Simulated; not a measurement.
**Molecular dynamics of Rb2TaCuS4**

Input file:

```yaml
accuracy: low
crystal:
  lattice:
    - [0.0, 6.82356, 12.04627]
    - [2.82699, 0.0, 12.04627]
    - [2.82699, 6.82356, 0.0]
  atoms:
    - { symbol: Rb, position: [0.0722, 0.0722, 0.4278] }
    - { symbol: Rb, position: [0.4278, 0.4278, 0.0722] }
    - { symbol: Rb, position: [0.1778, 0.1778, 0.8222] }
    - { symbol: Rb, position: [0.8222, 0.8222, 0.1778] }
    - { symbol: Ta, position: [0.25, 0.25, 0.25] }
    - { symbol: Ta, position: [0.0, 0.0, 0.0] }
    - { symbol: Cu, position: [0.75, 0.75, 0.75] }
    - { symbol: Cu, position: [0.5, 0.5, 0.5] }
    - { symbol: S, position: [0.16389, 0.44483, 0.53097] }
    - { symbol: S, position: [0.44483, 0.16389, 0.86031] }
    - { symbol: S, position: [0.86031, 0.53097, 0.44483] }
    - { symbol: S, position: [0.53097, 0.86031, 0.16389] }
    - { symbol: S, position: [0.08611, 0.80517, 0.71903] }
    - { symbol: S, position: [0.80517, 0.08611, 0.38969] }
    - { symbol: S, position: [0.38969, 0.71903, 0.80517] }
    - { symbol: S, position: [0.71903, 0.38969, 0.08611] }
basis:
  ecutwfc: 420.0
kpoints:
  mp_grid: { grid: [2, 2, 2] }
hamiltonian:
  xc: lda
scf:
  occupations: { method: fermi_dirac, width: 0.05 }
  lower_state_search: "off"
md:
  timestep: 2
  n_steps: 140
  ensemble: nvt_langevin
  temperature: 900.0
  initial_velocities: maxwell_boltzmann
  seed: 319736
  friction: 0.005
```

Command:

```bash
$ dft run input.yaml --threads 2 --pin off --max-ram 5120MiB --backend cpu --events-out ev --progress --plain --runs-dir out
```

It starts from an unrelaxed structure (largest force component 0.50 eV/Å).

Output, in part (step lines):

```
md step     0: t =     0.00 fs  T =   843.8 K  F+E_penalty+E_count = -52132.92494230 eV  E_kin = 1.745010 eV  (12 SCF iters)
md step     1: t =     2.00 fs  T =   822.8 K  F+E_penalty+E_count = -52132.91874340 eV  E_kin = 1.701731 eV  (10 SCF iters)
md step     2: t =     4.00 fs  T =   808.9 K  F+E_penalty+E_count = -52132.90339908 eV  E_kin = 1.672854 eV  (9 SCF iters)
md step     3: t =     6.00 fs  T =   777.0 K  F+E_penalty+E_count = -52132.87743467 eV  E_kin = 1.606868 eV  (10 SCF iters)
md step     4: t =     8.00 fs  T =   738.8 K  F+E_penalty+E_count = -52132.84609516 eV  E_kin = 1.528045 eV  (9 SCF iters)
md step     5: t =    10.00 fs  T =   757.3 K  F+E_penalty+E_count = -52132.81282249 eV  E_kin = 1.566246 eV  (7 SCF iters)
md step     6: t =    12.00 fs  T =   759.3 K  F+E_penalty+E_count = -52132.77368358 eV  E_kin = 1.570273 eV  (6 SCF iters)
md step     7: t =    14.00 fs  T =   740.3 K  F+E_penalty+E_count = -52132.73405106 eV  E_kin = 1.531089 eV  (7 SCF iters)
[... lines left out ...]
md step   139: t =   278.00 fs  T =   836.4 K  F+E_penalty+E_count = -52131.57728843 eV  E_kin = 1.729872 eV  (7 SCF iters)
md step   140: t =   280.00 fs  T =   761.9 K  F+E_penalty+E_count = -52131.56152442 eV  E_kin = 1.575772 eV  (10 SCF iters)
```

The steps, from the saved trajectory:

| time (fs) | T (K) | potential energy less start (eV) |
| --- | --- | --- |
| 0.0 | 844 | 0.000 |
| 8.0 | 739 | 0.079 |
| 16.0 | 735 | 0.223 |
| 24.0 | 662 | 0.306 |
| 32.0 | 679 | 0.417 |
| 40.0 | 555 | 0.565 |
| 48.0 | 532 | 0.658 |
| 56.0 | 611 | 0.729 |
| 64.0 | 609 | 0.801 |
| 72.0 | 686 | 0.873 |
| 80.0 | 755 | 0.901 |
| 88.0 | 754 | 0.902 |
| 96.0 | 713 | 1.006 |
| 104.0 | 678 | 1.094 |
| 112.0 | 690 | 1.193 |
| 120.0 | 726 | 1.367 |
| 128.0 | 741 | 1.505 |
| 136.0 | 707 | 1.531 |
| 144.0 | 727 | 1.507 |
| 152.0 | 774 | 1.464 |
| 160.0 | 856 | 1.518 |
| 168.0 | 700 | 1.679 |
| 176.0 | 659 | 1.729 |
| 184.0 | 649 | 1.668 |
| 192.0 | 782 | 1.468 |
| 200.0 | 850 | 1.282 |
| 208.0 | 798 | 1.308 |
| 216.0 | 879 | 1.280 |
| 224.0 | 922 | 1.265 |
| 232.0 | 750 | 1.461 |
| 240.0 | 735 | 1.722 |
| 248.0 | 774 | 1.834 |
| 256.0 | 749 | 1.819 |
| 264.0 | 801 | 1.607 |
| 272.0 | 905 | 1.378 |
| 280.0 | 762 | 1.363 |

All steps were run. The mean temperature of the second half is 13 % below the set value. A run of 0.28 ps of so small a system gives no equilibrium averages. Limits of this set-up: coarse k mesh, low accuracy level.

Mean squared displacements from the first frame to the last, about the centre of mass: Rb 0.25 Å², Ta 0.03 Å², Cu 0.17 Å², S 0.12 Å².

Last frame:

```xyz
16
Lattice="0.0000 6.8236 12.0463 2.8270 0.0000 12.0463 2.8270 6.8236 0.0000" Properties=species:S:1:pos:R:3
Rb 1.248 3.619 1.700
Rb 1.758 3.339 9.896
Rb 2.449 7.051 4.197
Rb 3.331 7.088 20.175
Ta 1.157 3.655 5.884
Ta -0.103 0.253 0.018
Cu 4.023 10.403 17.865
Cu 2.965 6.690 12.366
S 2.545 5.016 7.003
S 2.911 8.819 7.211
S 2.562 9.465 16.345
S 2.565 4.937 16.669
S 4.279 5.886 10.605
S 1.145 8.693 11.092
S 4.188 8.081 13.434
S 1.319 5.654 13.342
```

Run time: 33 min on 2 threads of Arm Neoverse N1, with other jobs on the host, peak memory 1.1 GiB.
